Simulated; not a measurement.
# SrErAs3: from a guess to a relaxed structure, part 2 of 3

Aim: relax a trial structure of SrErAs3 and see where it ends.

DFT PBE, scalar-relativistic, plane waves, PAW; 4f electrons in the core of a trivalent norm-conserving potential. Earlier steps stand in the parts before.

## (3) A loose first relaxation

Input file input.yaml:

```yaml
crystal:
  lattice:
    - [4.77199744, 0.0, 0.0]
    - [0.0, 4.77199744, 0.0]
    - [0.0, 0.0, 4.77199744]
  atoms:
    - { symbol: Sr, position: [0.5, 0.5, 0.5] }
    - { symbol: Er, position: [0.0, 0.0, 0.0] }
    - { symbol: As, position: [0.5, 0.0, 0.0] }
    - { symbol: As, position: [0.0, 0.5, 0.0] }
    - { symbol: As, position: [0.0, 0.0, 0.5] }
basis:
  ecutwfc: 770
kpoints:
  mp_grid: { grid: [4, 4, 4] }
hamiltonian:
  xc: pbe
  pseudopotentials:
    kind: paw
    paw: { Er: "pseudopotentials/pbe/nc/lanthanide_3plus/Er.nc.paw" }
scf:
  occupations: { method: gaussian, width: 0.1 }
  lower_state_search: "off"
output:
  forces: true
  stress: true
  eigenvalues: true
relax:
  adjacent_minimum: "off"
  f_tol: 0.04
  max_steps: 70
  cell: { stress_tol: 0.4 }
```

Command:

```sh
dft run input.yaml --threads 1 --pin off --max-ram 2560MiB --backend cpu --events-out ev --progress --plain --runs-dir out
```

Output:

```text
Warning: RAYON_NUM_THREADS=1 ignored (pool sized by the plan → 1); use --threads N
Er: read from a norm-conserving record beside PAW files; such a site has no one-centre terms, and under a hybrid no exact exchange with its core (scaled_semilocal), whatever hamiltonian.pseudopotentials.frozen_core_exchange says
Engine: dft, aarch64-unknown-linux-gnu
Pseudopotentials: kind: paw
Pseudopotential: Sr, paw, valence charge 10, recommended cutoff 420 eV (normal), Sr.paw
Pseudopotential: Er, nc, valence charge 11, recommended cutoff 761.918815 eV (normal), <dir>
Pseudopotential: As, paw, valence charge 15, recommended cutoff 420 eV (normal), As.paw
Functional definition: PBE
  parameter kappa = 0.804
  parameter beta = 0.06672455060314922
  exchange = pbe_x(kappa = kappa, mu = beta*pi^2/3)
  correlation = pbe_c(beta = beta)
Crystal: 5 atoms, lattice volume = 108.668 Å³
Basis set: ecut = 770 eV, 5257 PW (Γ), exchange–correlation on 90×90×90 points (8 copies of the dense FFT grid, shifted against one another)
Bands: 40, of which v1, the nominal top of the filled ones, is band 33 counted from 1 (32 counted from 0)
Symmetry: 48 space group operations
Space group: Pm-3m (ITA 221), of the structure as read, at distance tolerance 4.8e-5 Å
k-points: 10 of 64
Non-local potential: Sr, projectors of the file, l = 0: 3, l = 1: 2, l = 2: 2
Non-local potential: Er, projectors of the file, l = 0: 2, l = 1: 2, l = 2: 2, l = 3: 1
Non-local potential: As, projectors of the file, l = 0: 2, l = 1: 2, l = 2: 3, l = 3: 1
PAW form: soft (Blöchl's): semilocal exchange-correlation on the pseudo side does not see the compensation charge
PAW one-centre angular grid: Sr, 110 points (default); XC on 64 Gauss nodes
PAW one-centre angular grid: As, 590 points (default); XC on 64 Gauss nodes
Initial density: superposition of atomic densities (chi_scale 0.1, normalization cell, long waves kept (reshape's long-wave potential 0.00 eV rms))
Initial wavefunctions: pseudopotential atomic-orbital guess
Functional: x = pbe(κ = 0.804, μ = 0.2195149727645171), c = pbe(β = 0.06672455060314922)
SCF iter   1: F=—  HF=-19342.464567 eV  |F-HF|=—  |Δ(HF+E_count)|=         —  Δρ=6.07e-2  dr2=9.03e0  ethr=3.10e-3  ⟨swp⟩=8.1  Hψ=1752  notcnv=0
preconditioner: auto → Resta (q_TF=auto, 2.511 Å⁻¹)  ε∞=5.3  [insulator: Δε(μ)=0.146 eV  Ē_g=7.662 eV  σ=0.100 eV  W_gap=0.67  n_scr=26 (ndim 8)  ℏωp=15.9 eV  f_vac=0.000  D(μ)=2.38/eV (n_scr^D=18)  ε∞_Penn≈5.3]
SCF iter   2: F=—  HF=-19340.299727 eV  |F-HF|=—  |Δ(HF+E_count)|=    2.16e0  Δρ=2.08e-2  dr2=6.38e-1  ethr=3.10e-3  ⟨swp⟩=3.7  Hψ=713  notcnv=0  defer=17
preconditioner: auto → Kerker (q_TF=auto, 2.511 Å⁻¹)  [metal: Δε(μ)=0.029 eV  Ē_g=7.740 eV  σ=0.100 eV  W_gap=0.16  n_scr=26 (ndim 8)  ℏωp=15.9 eV  f_vac=0.000  D(μ)=6.53/eV (n_scr^D=80)]
SCF iter   3: F=—  HF=-19340.100360 eV  |F-HF|=—  |Δ(HF+E_count)|=   1.99e-1  Δρ=9.00e-3  dr2=9.18e-2  ethr=9.67e-4  ⟨swp⟩=3.3  Hψ=673  notcnv=0  defer=15
SCF iter   4: F=—  HF=-19340.080597 eV  |F-HF|=—  |Δ(HF+E_count)|=   1.98e-2  Δρ=2.57e-3  dr2=9.90e-3  ethr=1.39e-4  ⟨swp⟩=2.8  Hψ=771  notcnv=0  defer=15
SCF iter   5: F=—  HF=-19340.077466 eV  |F-HF|=—  |Δ(HF+E_count)|=   3.13e-3  Δρ=1.16e-3  dr2=1.81e-3  ethr=1.50e-5  ⟨swp⟩=2.0  Hψ=698  notcnv=0  defer=15
SCF iter   6: F=—  HF=-19340.077641 eV  |F-HF|=—  |Δ(HF+E_count)|=   1.75e-4  Δρ=3.22e-4  dr2=1.80e-4  ethr=2.74e-6  ⟨swp⟩=2.1  Hψ=534  notcnv=0  defer=15
SCF iter   7: F=—  HF=-19340.077652 eV  |F-HF|=—  |Δ(HF+E_count)|=   1.10e-5  Δρ=8.80e-5  dr2=1.54e-5  ethr=2.72e-7  ⟨swp⟩=2.0  Hψ=507  notcnv=0  defer=15
SCF iter   8: F=—  HF=-19340.077629 eV  |F-HF|=—  |Δ(HF+E_count)|=   2.33e-5  Δρ=2.35e-5  dr2=8.65e-7  ethr=2.33e-8  ⟨swp⟩=2.0  Hψ=522  notcnv=0  defer=15
SCF iter   9: F=-19340.077629 eV  HF=-19340.077629 eV  |F-HF|=8.33e-9  |Δ(HF+E_count)|=   1.28e-7  Δρ=4.86e-6  dr2=4.49e-8  ethr=1.52e-10  ⟨swp⟩=14.0  Hψ=2263  notcnv=0
SCF 1 converged in 9 iterations: F = -19340.077629 eV  dr2 = 4.49e-8
relax step   1: F+E_penalty+E_count = -19340.07762869 eV  Δ(F+E_penalty+E_count) = +0.000e0 eV  max|allowed force component| = 1.056e-29 eV/Å  Δτ_max = 0.0000 Å  P = +29.090 GPa  Ω = 108.668 Å³  (9 SCF iters, dr2 threshold 1.00e-7 eV, accepted)
Crystal: 5 atoms, lattice volume = 125.348 Å³
Basis set: ecut = 770 eV, 6043 PW (Γ), exchange–correlation on 90×90×90 points (8 copies of the dense FFT grid, shifted against one another)
Initial density: handed on by an earlier stage of this run
Initial wavefunctions: those handed on with the density
iter 1 solved again at ethr=2.12e-4 eV; its pass at ethr=3.10e-3 eV (dr2=1.40e-1 eV) is discarded
SCF iter   1: F=—  HF=-19342.258075 eV  |F-HF|=—  |Δ(HF+E_count)|=         —  Δρ=7.14e-3  dr2=1.39e-1  ethr=2.12e-4  ⟨swp⟩=2.0  Hψ=2281  notcnv=0
preconditioner: auto → Resta (q_TF=auto, 2.452 Å⁻¹)  ε∞=4.9  [insulator: Δε(μ)=0.199 eV  Ē_g=7.466 eV  σ=0.100 eV  W_gap=0.54  n_scr=26 (ndim 8)  ℏωp=14.8 eV  f_vac=0.001  D(μ)=7.01/eV (n_scr^D=80)  ε∞_Penn≈4.9]
SCF iter   2: F=—  HF=-19342.224458 eV  |F-HF|=—  |Δ(HF+E_count)|=   3.36e-2  Δρ=3.63e-3  dr2=2.37e-2  ethr=2.10e-4  ⟨swp⟩=3.0  Hψ=517  notcnv=0
preconditioner: auto → Kerker (q_TF=auto, 2.452 Å⁻¹)  [metal: Δε(μ)=0.088 eV  Ē_g=7.427 eV  σ=0.100 eV  W_gap=0.46  n_scr=26 (ndim 8)  ℏωp=14.8 eV  f_vac=0.000  D(μ)=5.94/eV (n_scr^D=56)]
SCF iter   3: F=—  HF=-19342.219029 eV  |F-HF|=—  |Δ(HF+E_count)|=   5.43e-3  Δρ=1.33e-3  dr2=2.42e-3  ethr=3.59e-5  ⟨swp⟩=2.2  Hψ=536  notcnv=0
SCF iter   4: F=—  HF=-19342.219211 eV  |F-HF|=—  |Δ(HF+E_count)|=   1.83e-4  Δρ=3.63e-4  dr2=2.88e-4  ethr=3.66e-6  ⟨swp⟩=2.0  Hψ=701  notcnv=0
SCF iter   5: F=—  HF=-19342.219023 eV  |F-HF|=—  |Δ(HF+E_count)|=   1.88e-4  Δρ=2.13e-4  dr2=8.84e-5  ethr=4.37e-7  ⟨swp⟩=2.0  Hψ=708  notcnv=0
SCF iter   6: F=—  HF=-19342.219033 eV  |F-HF|=—  |Δ(HF+E_count)|=   9.46e-6  Δρ=4.50e-5  dr2=3.04e-6  ethr=1.34e-7  ⟨swp⟩=2.0  Hψ=543  notcnv=0
SCF iter   7: F=-19342.219034 eV  HF=-19342.219033 eV  |F-HF|=9.61e-8  |Δ(HF+E_count)|=   7.48e-7  Δρ=1.25e-5  dr2=2.39e-7  ethr=7.58e-10  ⟨swp⟩=8.9  Hψ=2010  notcnv=0
SCF 2 converged in 7 iterations: F = -19342.219034 eV  dr2 = 2.39e-7
relax step   2: F+E_penalty+E_count = -19342.21903357 eV  Δ(F+E_penalty+E_count) = -2.141e0 eV  max|allowed force component| = 2.314e-29 eV/Å  Δτ_max = 0.0000 Å  P = +13.548 GPa  Ω = 125.348 Å³  energy of the carried Pulay correction = -3.864e-4 eV  (7 SCF iters, dr2 threshold 5.00e-7 eV, accepted)
Crystal: 5 atoms, lattice volume = 143.518 Å³
Basis set: ecut = 770 eV, 6979 PW (Γ), exchange–correlation on 90×90×90 points (8 copies of the dense FFT grid, shifted against one another)
iter 1 solved again at ethr=2.93e-4 eV; its pass at ethr=3.10e-3 eV (dr2=1.94e-1 eV) is discarded
SCF iter   1: F=—  HF=-19343.204674 eV  |F-HF|=—  |Δ(HF+E_count)|=         —  Δρ=7.01e-3  dr2=1.92e-1  ethr=2.93e-4  ⟨swp⟩=1.3  Hψ=2265  notcnv=0
preconditioner: auto → Resta (q_TF=auto, 2.397 Å⁻¹)  ε∞=4.9  [insulator: Δε(μ)=0.202 eV  Ē_g=7.033 eV  σ=0.100 eV  W_gap=0.84  n_scr=26 (ndim 8)  ℏωp=13.9 eV  f_vac=0.007  D(μ)=3.77/eV (n_scr^D=26)  ε∞_Penn≈4.9]
SCF iter   2: F=—  HF=-19343.154684 eV  |F-HF|=—  |Δ(HF+E_count)|=   5.00e-2  Δρ=3.21e-3  dr2=3.61e-2  ethr=2.91e-4  ⟨swp⟩=3.0  Hψ=527  notcnv=0
SCF iter   3: F=—  HF=-19343.144774 eV  |F-HF|=—  |Δ(HF+E_count)|=   9.91e-3  Δρ=9.50e-4  dr2=1.37e-3  ethr=5.47e-5  ⟨swp⟩=2.8  Hψ=558  notcnv=0
SCF iter   4: F=—  HF=-19343.144985 eV  |F-HF|=—  |Δ(HF+E_count)|=   2.11e-4  Δρ=3.43e-4  dr2=2.62e-4  ethr=2.07e-6  ⟨swp⟩=2.0  Hψ=709  notcnv=0
SCF iter   5: F=—  HF=-19343.144903 eV  |F-HF|=—  |Δ(HF+E_count)|=   8.20e-5  Δρ=1.27e-4  dr2=3.53e-5  ethr=3.97e-7  ⟨swp⟩=2.0  Hψ=708  notcnv=0
SCF iter   6: F=—  HF=-19343.144913 eV  |F-HF|=—  |Δ(HF+E_count)|=   1.04e-5  Δρ=3.64e-5  dr2=3.61e-6  ethr=5.35e-8  ⟨swp⟩=2.0  Hψ=498  notcnv=0
SCF iter   7: F=-19343.144914 eV  HF=-19343.144914 eV  |F-HF|=7.53e-8  |Δ(HF+E_count)|=   4.94e-7  Δρ=7.35e-6  dr2=1.24e-7  ethr=7.58e-10  ⟨swp⟩=8.4  Hψ=1928  notcnv=0
SCF 3 converged in 7 iterations: F = -19343.144914 eV  dr2 = 1.24e-7
relax step   3: F+E_penalty+E_count = -19343.14491393 eV  Δ(F+E_penalty+E_count) = -9.259e-1 eV  max|allowed force component| = 1.847e-30 eV/Å  Δτ_max = 0.0000 Å  P = +3.683 GPa  Ω = 143.518 Å³  energy of the carried Pulay correction = -7.497e-4 eV  (7 SCF iters, dr2 threshold 5.00e-7 eV, accepted)
Crystal: 5 atoms, lattice volume = 152.581 Å³
Basis set: ecut = 770 eV, 7441 PW (Γ), exchange–correlation on 90×90×90 points (8 copies of the dense FFT grid, shifted against one another)
iter 1 solved again at ethr=6.73e-5 eV; its pass at ethr=3.10e-3 eV (dr2=4.44e-2 eV) is discarded
SCF iter   1: F=—  HF=-19343.272036 eV  |F-HF|=—  |Δ(HF+E_count)|=         —  Δρ=3.22e-3  dr2=4.53e-2  ethr=6.73e-5  ⟨swp⟩=2.2  Hψ=1996  notcnv=0
preconditioner: auto → Resta (q_TF=auto, 2.373 Å⁻¹)  ε∞=4.9  [insulator: Δε(μ)=0.172 eV  Ē_g=6.826 eV  σ=0.100 eV  W_gap=0.78  n_scr=32 (ndim 8)  ℏωp=13.4 eV  f_vac=0.005  D(μ)=3.41/eV (n_scr^D=18)  ε∞_Penn≈4.9]
SCF iter   2: F=—  HF=-19343.260350 eV  |F-HF|=—  |Δ(HF+E_count)|=   1.17e-2  Δρ=1.37e-3  dr2=7.64e-3  ethr=6.73e-5  ⟨swp⟩=1.9  Hψ=464  notcnv=0
SCF iter   3: F=—  HF=-19343.258198 eV  |F-HF|=—  |Δ(HF+E_count)|=   2.15e-3  Δρ=4.27e-4  dr2=3.24e-4  ethr=1.16e-5  ⟨swp⟩=2.4  Hψ=548  notcnv=0
SCF iter   4: F=—  HF=-19343.258168 eV  |F-HF|=—  |Δ(HF+E_count)|=   2.94e-5  Δρ=1.88e-4  dr2=7.94e-5  ethr=4.92e-7  ⟨swp⟩=2.0  Hψ=703  notcnv=0
SCF iter   5: F=—  HF=-19343.258166 eV  |F-HF|=—  |Δ(HF+E_count)|=   2.32e-6  Δρ=5.85e-5  dr2=7.25e-6  ethr=1.20e-7  ⟨swp⟩=2.0  Hψ=704  notcnv=0
SCF iter   6: F=—  HF=-19343.258168 eV  |F-HF|=—  |Δ(HF+E_count)|=   1.97e-6  Δρ=1.63e-5  dr2=6.32e-7  ethr=1.10e-8  ⟨swp⟩=3.0  Hψ=773  notcnv=0
SCF iter   7: F=-19343.258168 eV  HF=-19343.258168 eV  |F-HF|=1.71e-8  |Δ(HF+E_count)|=   1.05e-7  Δρ=3.51e-6  dr2=3.18e-8  ethr=7.58e-10  ⟨swp⟩=7.8  Hψ=1757  notcnv=0
SCF 4 converged in 7 iterations: F = -19343.258168 eV  dr2 = 3.18e-8
relax step   4: F+E_penalty+E_count = -19343.25816822 eV  Δ(F+E_penalty+E_count) = -1.133e-1 eV  max|allowed force component| = 1.946e-30 eV/Å  Δτ_max = 0.0000 Å  P = +0.476 GPa  Ω = 152.581 Å³  energy of the carried Pulay correction = -9.124e-4 eV  (7 SCF iters, dr2 threshold 5.00e-7 eV, accepted)
Crystal: 5 atoms, lattice volume = 154.213 Å³
Basis set: ecut = 770 eV, 7497 PW (Γ), exchange–correlation on 90×90×90 points (8 copies of the dense FFT grid, shifted against one another)
iter 1 solved again at ethr=2.63e-6 eV; its pass at ethr=3.10e-3 eV (dr2=1.74e-3 eV) is discarded
SCF iter   1: F=—  HF=-19343.260921 eV  |F-HF|=—  |Δ(HF+E_count)|=         —  Δρ=5.55e-4  dr2=1.36e-3  ethr=2.63e-6  ⟨swp⟩=2.1  Hψ=1884  notcnv=0
preconditioner: auto → Resta (q_TF=auto, 2.368 Å⁻¹)  ε∞=4.9  [insulator: Δε(μ)=0.124 eV  Ē_g=6.773 eV  σ=0.100 eV  W_gap=0.62  n_scr=32 (ndim 8)  ℏωp=13.4 eV  f_vac=0.001  D(μ)=3.84/eV (n_scr^D=26)  ε∞_Penn≈4.9]
SCF iter   2: F=—  HF=-19343.260569 eV  |F-HF|=—  |Δ(HF+E_count)|=   3.51e-4  Δρ=2.26e-4  dr2=2.13e-4  ethr=2.05e-6  ⟨swp⟩=2.0  Hψ=463  notcnv=0
SCF iter   3: F=—  HF=-19343.260485 eV  |F-HF|=—  |Δ(HF+E_count)|=   8.44e-5  Δρ=7.30e-5  dr2=1.06e-5  ethr=3.22e-7  ⟨swp⟩=2.4  Hψ=610  notcnv=0
SCF iter   4: F=—  HF=-19343.260484 eV  |F-HF|=—  |Δ(HF+E_count)|=   1.27e-6  Δρ=3.22e-5  dr2=2.54e-6  ethr=1.60e-8  ⟨swp⟩=2.0  Hψ=704  notcnv=0
iter 5 did not close the SCF: its close was put off for the readings that it lacked (scf_convergence_deferred on its scf_iter line)
SCF iter   5: F=-19343.260483 eV  HF=-19343.260483 eV  |F-HF|=1.13e-8  |Δ(HF+E_count)|=   2.89e-7  Δρ=1.08e-5  dr2=2.43e-7  ethr=3.85e-9  ⟨swp⟩=2.0  Hψ=703  notcnv=0
SCF iter   6: F=-19343.260483 eV  HF=-19343.260483 eV  |F-HF|=3.03e-9  |Δ(HF+E_count)|=   7.01e-8  Δρ=2.05e-6  dr2=9.62e-9  ethr=3.69e-10  ⟨swp⟩=4.5  Hψ=1653  notcnv=0
SCF 5 converged in 6 iterations: F = -19343.260483 eV  dr2 = 9.62e-9
relax step   5: F+E_penalty+E_count = -19343.26048347 eV  Δ(F+E_penalty+E_count) = -2.315e-3 eV  max|allowed force component| = 4.184e-30 eV/Å  Δτ_max = 0.0000 Å  P = -0.013 GPa  Ω = 154.213 Å³  energy of the carried Pulay correction = -9.405e-4 eV  (6 SCF iters, dr2 threshold 5.00e-7 eV, accepted)
Basis set: ecut = 770 eV, 7497 PW (Γ), exchange–correlation on 100×100×100 points (8 copies of the dense FFT grid, shifted against one another)
Initial wavefunctions: pseudopotential atomic-orbital guess (no wavefunctions were taken with the density)
iter 1 solved again at ethr=7.10e-7 eV; its pass at ethr=3.10e-3 eV (dr2=4.69e-4 eV) is discarded
SCF iter   1: F=—  HF=-19343.278557 eV  |F-HF|=—  |Δ(HF+E_count)|=         —  Δρ=5.86e-4  dr2=3.60e-5  ethr=7.10e-7  ⟨swp⟩=3.2  Hψ=3011  notcnv=0
preconditioner: auto → Resta (q_TF=auto, 2.368 Å⁻¹)  ε∞=4.9  [insulator: Δε(μ)=0.116 eV  Ē_g=6.769 eV  σ=0.100 eV  W_gap=0.59  n_scr=32 (ndim 8)  ℏωp=13.4 eV  f_vac=0.001  D(μ)=3.92/eV (n_scr^D=26)  ε∞_Penn≈4.9]
SCF iter   2: F=—  HF=-19343.278672 eV  |F-HF|=—  |Δ(HF+E_count)|=   1.15e-4  Δρ=3.03e-4  dr2=9.33e-6  ethr=5.46e-8  ⟨swp⟩=2.0  Hψ=634  notcnv=0
SCF iter   3: F=—  HF=-19343.278719 eV  |F-HF|=—  |Δ(HF+E_count)|=   4.69e-5  Δρ=6.13e-6  dr2=1.42e-8  ethr=1.41e-8  ⟨swp⟩=2.0  Hψ=712  notcnv=0
SCF iter   4: F=—  HF=-19343.278496 eV  |F-HF|=—  |Δ(HF+E_count)|=   2.23e-4  Δρ=1.08e-6  dr2=1.23e-9  ethr=4.85e-12  ⟨swp⟩=6.0  Hψ=2233  notcnv=0
iter 5 did not close the SCF: its close was put off for the readings that it lacked (scf_convergence_deferred on its scf_iter line)
SCF iter   5: F=-19343.278496 eV  HF=-19343.278496 eV  |F-HF|=1.02e-10  |Δ(HF+E_count)|=  6.26e-10  Δρ=3.74e-7  dr2=1.89e-10  ethr=1.86e-12  ⟨swp⟩=2.0  Hψ=730  notcnv=0
SCF iter   6: F=-19343.278496 eV  HF=-19343.278496 eV  |F-HF|=3.64e-12  |Δ(HF+E_count)|=  7.28e-12  Δρ=1.16e-7  dr2=2.81e-11  ethr=1.00e-12  ⟨swp⟩=2.0  Hψ=1372  notcnv=0
SCF 6 converged in 6 iterations: F = -19343.278496 eV  dr2 = 2.81e-11
relax step   6: F+E_penalty+E_count = -19343.27849622 eV  Δ(F+E_penalty+E_count) = -1.801e-2 eV  max|allowed force component| = 5.969e-30 eV/Å  Δτ_max = 0.0000 Å  P = +0.170 GPa  Ω = 154.213 Å³  stress off target by 1.70e-1 GPa  SCF on the basis re-selected at this cell (its energy is not comparable with the rows above)  (6 SCF iters)
basis re-selected at this cell: Δ(F+E_penalty+E_count) = -1.801e-2 eV, ΔP = +0.182 GPa vs the last step (what re-selecting the basis moved, of the pressure what is left beyond the Pulay correction that the steps carried, after the strain that the cell walked since its last selection, with what the two solves' SCF thresholds leave and, on support functions, any second-order correction that the steps lacked; it is no measure of the basis error at this ecutwfc). The dense FFT grid was sized anew with the basis: this SCF ran on 50×50×50 points, the steps before it on 45×45×45, so part of this shift can come from that change (see relax.cell in the input reference). This SCF's stress stands 1.70e-1 GPa from its target on what of the cell is left free (relax.cell.stress_tol is 4.00e-1 GPa) and its largest allowed force component is 5.97e-30 eV/Å (relax.f_tol is 4.00e-2 eV/Å): within both
SCF converged after 6 iterations
Free energy (F): -19343.278496 eV
Harris-Foulkes:  -19343.278496 eV  (|F-HF|=3.64e-12)
Internal energy: -19343.258921 eV  (E = F + TS)
E sigma→0 (E₀):  -19343.268709 eV
Entropy (-TS):   -0.019575 eV (-3.915 meV/atom)
Fermi energy:    7.339061 eV
--- Per-component energies (eV) ---
  E_band       = -1078.487761
  E_kinetic    = 855.600930
  E_local      = -7675.295303  (includes V_loc(G=0)·N_el)
  E_nonlocal   = -1817.764907
  E_hartree    = 3752.931060
  E_xc         = -723.382148
  E_vxc        = -605.596818  (∫ρ·V_xc dr)
  E_paw        = -8198.062315  (= ΣΔE_a)
  E_vpaw       = 658.706153  (= ΣTr[D̂ρ^β])
  E_aug_tail   = -0.000010  (compensation charges beyond the density's cutoff)
  E_ewald      = -5537.286227
  E_smearing   = -0.019575  (= −TS)
  E_closure    = 0.000000  (closes the sum)
  Σ components = -19343.278496   (vs F -19343.278496, Δ=0.00e0)
--- Forces (eV/Å), atoms counted from 1 ---
  atom   1  Sr     0.00000000     0.00000000    -0.00000000
  atom   2  Er     0.00000000     0.00000000    -0.00000000
  atom   3  As    -0.00000000    -0.00000000     0.00000000
  atom   4  As    -0.00000000    -0.00000000     0.00000000
  atom   5  As     0.00000000    -0.00000000     0.00000000
  max |Σ_I F_I| component: 1.06e-29 eV/Å
--- Stress (GPa, compression-positive) ---
        0.169888       0.000000       0.000000
        0.000000       0.169888      -0.000000
        0.000000      -0.000000       0.169888
  P = ⅓ Tr σ = 0.1699 GPa (1.699 kbar)
--- Band table (eV; the first three rows and the last of 10) ---
  k-point 0: bands = ["-42.2403", "-29.0353", "-27.8309", "-27.8309", "-27.8309", "-27.8286", "-27.8286", "-27.8269", "-27.7446", "-27.7446", "-27.7446", "-27.7407", "-27.7407", "-27.7407", "-27.7323", "-27.7323", "-27.7304", "-16.2848", "-16.2848", "-16.2848", "-10.9593", "-10.9593", "-10.9593", "-3.6542", "-2.3681", "-2.3681", "5.0563", "5.0563", "5.0563", "7.0938", "7.0938", "7.0938", "8.3169", "8.3169", "8.3169", "8.8571", "8.9562", "8.9562", "8.9562", "9.6182"]
  k-point 1: bands = ["-42.2401", "-29.0352", "-27.8309", "-27.8309", "-27.8309", "-27.8286", "-27.8284", "-27.8271", "-27.7446", "-27.7441", "-27.7441", "-27.7413", "-27.7413", "-27.7407", "-27.7336", "-27.7323", "-27.7309", "-16.2892", "-16.2841", "-16.2841", "-10.9650", "-10.9588", "-10.9588", "-3.4549", "-2.3544", "-2.3518", "4.7373", "5.1593", "5.1593", "6.3939", "6.3939", "6.5412", "6.6227", "8.0193", "8.0193", "9.1373", "9.8871", "10.1197", "10.3740", "10.3740"]
  k-point 2: bands = ["-42.2399", "-29.0351", "-27.8309", "-27.8309", "-27.8309", "-27.8286", "-27.8281", "-27.8275", "-27.7446", "-27.7427", "-27.7427", "-27.7427", "-27.7427", "-27.7407", "-27.7353", "-27.7323", "-27.7310", "-16.2936", "-16.2835", "-16.2835", "-10.9706", "-10.9583", "-10.9583", "-3.2231", "-2.3613", "-2.3352", "4.6755", "5.3420", "5.4298", "5.4298", "5.7317", "5.7317", "6.1625", "7.9148", "7.9148", "9.4072", "10.5489", "10.8840", "11.0834", "11.6990"]
  k-point 9: bands = ["-42.2392", "-29.0349", "-27.8314", "-27.8306", "-27.8306", "-27.8281", "-27.8281", "-27.8281", "-27.7436", "-27.7436", "-27.7436", "-27.7422", "-27.7422", "-27.7422", "-27.7348", "-27.7348", "-27.7348", "-16.2910", "-16.2910", "-16.2910", "-10.9663", "-10.9663", "-10.9663", "-2.2604", "-2.2604", "-2.2604", "3.1905", "4.1835", "4.1835", "4.1835", "5.4294", "5.4294", "8.5437", "8.5437", "8.5437", "8.9434", "10.6368", "10.6368", "10.6368", "11.3901"]
--- Relaxed structure (5 steps of the walk, 5 accepted, 1 SCFs on fresh bases) ---
  F+E_penalty+E_count = -19343.27849622 eV   max|allowed force component| = 5.969e-30 eV/Å   (the final SCF, on the basis selected at the relaxed cell)
  cell:  # Å, volume = 154.2135 Å³
    - [5.36258413690626, 2.635113522867327e-33, 9.62964972193618e-34]
    - [1.6079508858608017e-33, 5.36258413690626, 2.5679065925163143e-34]
    - [1.9901276092001435e-33, 2.5679065925163143e-34, 5.36258413690626]
  atoms:
    - { symbol: Sr, position: [0.5, 0.5, 0.5] }
    - { symbol: Er, position: [8.408122806551663e-36, 1.345299649052457e-36, 1.5134621051804193e-36] }
    - { symbol: As, position: [0.5, 1.135096578859592e-36, 1.933868245504903e-36] }
    - { symbol: As, position: [-1.2612184210218809e-36, 0.5, 6.726498245283682e-37] }
    - { symbol: As, position: [-1.681624561352451e-36, 1.5555027192039964e-36, 0.5] }
```

It took 51 s on 1 thread of Arm Neoverse V1, shared host; peak memory 0.52 GiB.

Step by step:

| step | E - E(step 1) (eV/cell) | largest force component (eV/Å) | pressure (GPa) | volume (Å³) |
| --- | --- | --- | --- | --- |
| 1 | 0.0000 | 0.0000 | 29.09 | 108.67 |
| 2 | -2.1414 | 0.0000 | 13.55 | 125.35 |
| 3 | -3.0673 | 0.0000 | 3.68 | 143.52 |
| 4 | -3.1805 | 0.0000 | 0.48 | 152.58 |
| 5 | -3.1829 | 0.0000 | -0.01 | 154.21 |
| 6 | -3.2009 | 0.0000 | 0.17 | 154.21 |

Step 1 is the start. Step 6 repeats the geometry before it on a plane-wave basis chosen anew for that cell, so its energy need not be comparable with the rows above.

|  | before | after | change |
| --- | --- | --- | --- |
| a (Å) | 4.772 | 5.363 | +12.4 % |
| b (Å) | 4.772 | 5.363 | +12.4 % |
| c (Å) | 4.772 | 5.363 | +12.4 % |
| volume (Å³/atom) | 21.73 | 30.84 | +41.9 % |
| shortest distance (Å) | 2.386 | 2.681 | +12.4 % |
| space group (0.01 Å) | Pm-3m | Pm-3m | same |

Forces and stress were held to the start's 48 operations: a distortion of lower symmetry was not tested.

(Continued in part 3 of 3.)
